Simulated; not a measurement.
# ZrN: response to strain, part 2 of 2

Aim: deform ZrN (equal xx and yy strain of +1 %) and compute stress, forces and field gradients with LAPW, PAW and all-electron datasets made for the crystal.

DFT LDA; a database cell (COD). «Crystal datasets» are all-electron PAW datasets made for this crystal.

### Step 5. All-electron PAW on datasets made for the crystal

Input file input.yaml:

```yaml
crystal:
  lattice:
    - [0.0, 2.3070723, 2.28423]
    - [2.3070723, 0.0, 2.28423]
    - [2.3070723, 2.3070723, 0.0]
  atoms:
    - { symbol: Zr, position: [0.0, 0.0, 0.0] }
    - { symbol: "N", position: [0.5, 0.5, 0.5] }
kpoints:
  mp_grid: { grid: [9, 9, 9] }
scf:
  occupations: { method: fermi_dirac, width: 0.03 }
hamiltonian:
  xc: lda
  pseudopotentials: { kind: all_electron, datasets: crystal }
output:
  forces: true
  stress: true
  eigenvalues: true
  efg: { contact_densities: true }
```

Run with:

```console
$ dft run input.yaml --threads 1 --pin off --max-ram 3072MiB --backend cpu --events-out ev --progress --plain --runs-dir out
```

What it wrote:

```text
hamiltonian.pseudopotentials.datasets: crystal makes datasets for this crystal and solves the spheres of its atoms anew in each pass: cutoff 320.0 eV, the density's 1280.0 eV; for an error of 0.50 meV an atom under PBE, 1.0 meV for the cell; an energy difference from a run of another recipe may be off by several times the error for the cell, under r2SCAN by more, where some 0.1 meV an atom stays at smaller errors; N in spheres of 1.042 Å, 5 of its electrons in bands; Zr in spheres of 1.238 Å, 12 of its electrons in bands
band count auto-derived: 15 (N_el = 17.0; filled up to band 9; 13 by the electrons, moments and atoms)
Zr: output.efg is read without spin–orbit coupling, which moves field gradients at and beside such atoms by some per cent and up to a factor of two; PAW files take it under magnetization.noncollinear and magnetization.spin_orbit
Engine: dft
Pseudopotentials: kind: all_electron
Pseudopotential: Zr, paw, valence charge 12, recommended cutoff 320 eV (normal), Koelling and Harmon's equation, gaussian nucleus
Pseudopotential: N, paw, valence charge 5, recommended cutoff 320 eV (normal), Koelling and Harmon's equation, gaussian nucleus
Functional definition: SPW92
  exchange = slater_x
  correlation = pw_c
Crystal: 2 atoms, lattice volume = 24.316 Å³
Basis set: ecut = 320 eV, 331 PW (Γ)
Bands: 15, of which v1, the nominal top of the filled ones, is band 9 counted from 1 (8 counted from 0)
Symmetry: 16 space group operations
Space group: I4/mmm (ITA 139), of the structure as read, at distance tolerance 2.9e-5 Å
k-points: 75 of 729
Non-local potential: Zr, projectors of the file, l = 0: 2, l = 1: 2, l = 2: 1
Non-local potential: N, projectors of the file, l = 0: 1, l = 1: 2
PAW form: soft (Blöchl's): semilocal exchange-correlation on the pseudo side does not see the compensation charge
PAW one-centre angular grid: Zr, 590 points (default); XC on its mesh's 1857 points in the sphere
PAW one-centre angular grid: N, 110 points (default); XC on its mesh's 1971 points in the sphere
Initial density: superposition of atomic densities (neutral atoms: chi_scale 0, normalization atom)
Initial wavefunctions: pseudopotential atomic-orbital guess
Functional: x = slater, c = lda
iter 1 solved again at ethr=4.74e-2 eV; its pass at ethr=1.00e-1 eV (dr2=8.06e0 eV) is discarded
SCF iter   1: F=—  HF=-99306.687954 eV  |F-HF|=—  |Δ(HF+E_count)|=         —  Δρ=1.55e-1  dr2=7.60e0  ethr=4.74e-2  ⟨swp⟩=2.0  Hψ=6130  notcnv=0
preconditioner: auto → none  [metal: Δε(μ)=0.057 eV  Ē_g=21.163 eV  σ=0.030 eV  W_gap=0.44  n_scr=8 (ndim 8)  ℏωp=29.2 eV  f_vac=0.000  D(μ)=0.87/eV (n_scr^D=8)  sad-step TF]
iter 2 solved again at ethr=2.73e-3 eV; its pass at ethr=4.47e-2 eV (dr2=4.64e-1 eV) is discarded
SCF iter   2: F=—  HF=-99305.027455 eV  |F-HF|=—  |Δ(HF+E_count)|=    1.66e0  Δρ=4.04e-2  dr2=4.50e-1  ethr=2.73e-3  ⟨swp⟩=2.4  Hψ=4546  notcnv=0  defer=3
SCF iter   3: F=—  HF=-99304.892821 eV  |F-HF|=—  |Δ(HF+E_count)|=   1.35e-1  Δρ=2.59e-2  dr2=8.42e-2  ethr=2.65e-3  ⟨swp⟩=3.1  Hψ=2717  notcnv=0
SCF iter   4: F=—  HF=-99304.889762 eV  |F-HF|=—  |Δ(HF+E_count)|=   3.06e-3  Δρ=9.25e-3  dr2=1.35e-2  ethr=4.95e-4  ⟨swp⟩=2.5  Hψ=2307  notcnv=0  defer=2
SCF iter   5: F=—  HF=-99304.884366 eV  |F-HF|=—  |Δ(HF+E_count)|=   5.40e-3  Δρ=2.52e-3  dr2=1.54e-3  ethr=7.93e-5  ⟨swp⟩=2.4  Hψ=3171  notcnv=0  defer=1
SCF iter   6: F=—  HF=-99304.884392 eV  |F-HF|=—  |Δ(HF+E_count)|=   2.51e-5  Δρ=4.66e-4  dr2=2.08e-5  ethr=9.04e-6  ⟨swp⟩=2.6  Hψ=2820  notcnv=0  defer=1
SCF iter   7: F=—  HF=-99304.884384 eV  |F-HF|=—  |Δ(HF+E_count)|=   7.31e-6  Δρ=9.17e-5  dr2=6.90e-7  ethr=1.22e-7  ⟨swp⟩=3.0  Hψ=2134  notcnv=0
SCF iter   8: F=-99304.884384 eV  HF=-99304.884384 eV  |F-HF|=4.86e-8  |Δ(HF+E_count)|=   2.25e-7  Δρ=1.45e-5  dr2=6.00e-8  ethr=4.06e-9  ⟨swp⟩=3.0  Hψ=2083  notcnv=0
SCF 1 converged in 8 iterations: F = -99304.884386 eV  dr2 = 6.00e-8
  Residual-converged pass: ⟨swp⟩=3.3  Hψ=2180  notcnv=0  max |occ|·‖R‖ = 5.2e-6 eV (tolerance 5.3e-6 eV)  dr2=5.99e-8  dr2_onsite=1.25e-8  max |Δocc| = 5.4e-10
SCF converged after 8 iterations
Free energy (F): -99304.884386 eV
Harris-Foulkes:  -99304.884386 eV  (|F-HF|=4.86e-8)
Internal energy: -99304.880736 eV  (E = F + TS)
E sigma→0 (E₀):  -99304.882561 eV
Entropy (-TS):   -0.003650 eV (-1.825 meV/atom)
Past the cutoff: the bands carry plane waves up to 1.75 times it, of which those up to 1.5 times it add -0.000140 eV an atom, each by itself; the spheres take 0.000145 eV an atom off the energy for waves past 1.75 times it
By the cutoff:   a pressure is off by up to 0.006 GPa (1.2 times the spheres' own share and the shells' term, over an atom's volume, and 0.004 GPa: a bound that held against runs at twice the plane waves)
Past the cutoffs: a stress includes 0.0013 GPa for waves and charges beyond them, in addition to the slope of what the spheres take
In the spheres:  the bands' charges fall short by 1.9e-6 e at most (sound up to 1e-3)
Fermi energy:    18.877011 eV
--- Per-component energies (eV) ---
  The terms above E_closure are by the made datasets' own strengths, without shells solved beside the bands.
--- Forces (eV/Å), atoms counted from 1 ---
  atom   1  Zr    -0.00000000    -0.00000000    -0.00000000
  atom   2  N      0.00000000     0.00000000     0.00000000
  max |Σ_I F_I| component: 7.89e-30 eV/Å
--- Stress (GPa, compression-positive) ---
      -13.458161       0.000000       0.000000
        0.000000     -13.458161       0.000000
        0.000000       0.000000     -10.179119
  P = ⅓ Tr σ = -12.3651 GPa (-123.651 kbar)
--- PAW observables at the nuclei: V_zz in 10²¹ V/m², potentials from the cell's mean, atoms counted from 1 ---
  atom   1  Zr V_zz =    -1.872770   η = 0.0000   by run symmetry: allowed
            electrostatic potential = -5927.220811 V   contact ρ = 488426.405845 e/Å³
  atom   2  N  V_zz =    -0.356404   η = 0.0000   by run symmetry: allowed
            electrostatic potential = -521.388193 V   contact ρ = 1391.502276 e/Å³
--- Band table (eV; the first three rows and the last of 75) ---
  k-point 0: bands = ["-30.5130", "-8.1916", "-8.1916", "-8.1847", "2.9050", "16.2836", "16.2836", "16.3340", "18.4649", "18.4649", "18.5623", "20.3930", "20.4992"]
  k-point 1: bands = ["-30.4971", "-8.3368", "-8.2037", "-8.1971", "3.1521", "15.3609", "15.6429", "15.6780", "18.7952", "18.8248", "18.8858", "21.2386", "21.3554"]
  k-point 2: bands = ["-30.4564", "-8.6910", "-8.2339", "-8.2227", "3.7823", "13.7360", "14.5922", "14.6168", "19.3521", "19.6909", "19.7101", "23.0056", "23.1356"]
  k-point 74: bands = ["-30.3272", "-9.0676", "-8.6187", "-8.5351", "3.5946", "14.4168", "14.6718", "15.4126", "16.5652", "22.8189", "23.1207", "23.2308", "24.0330"]
```

It took 4.9 s on 1 thread of Intel Xeon Platinum 8488C (Sapphire Rapids), shared host; peak memory 0.44 GiB.

Result: pressure -12.37 GPa; no gap; Vzz Zr1 -1.87 (η = 0.00), N2 -0.36 (η = 0.00) (10²¹ V/m²).

### Step 6. Stress and forces compared

Stress (GPa, compression positive):

```csv
method,xx,yy,zz,yz,xz,xy
LAPW,-13.46,-13.46,-10.18,0.00,0.00,0.00
PAW,-13.53,-13.53,-10.26,0.00,0.00,0.00
crystal datasets,-13.46,-13.46,-10.18,0.00,0.00,0.00
```

```
          method  pressure (GPa)  Vzz Zr1 (10²¹ V/m²)  Vzz N2 (10²¹ V/m²)  SCF cycles, all passes
            LAPW          -12.36                    –                   –                      10
             PAW          -12.44                -1.85               -0.36                       6
crystal datasets          -12.37                -1.87               -0.36                       8
```

### Step 7. Summary of results

This closing draws on all 2 parts.

| quantity | value |
| --- | --- |
| pressure | LAPW -12.36, PAW -12.44, crystal datasets -12.37 GPa |
| largest shear or deviatoric stress (LAPW) | 2.19 GPa |

What this shows: The largest part of the stress beyond the pressure is 2.19 GPa in size, in the zz component; the atoms are carried along and not relaxed. No run of the undeformed cell stands beside it, so the pressure holds what the given cell had before the change. PAW: stress within 0.08 GPa of LAPW. Crystal datasets: stress within 0.01 GPa of LAPW. 
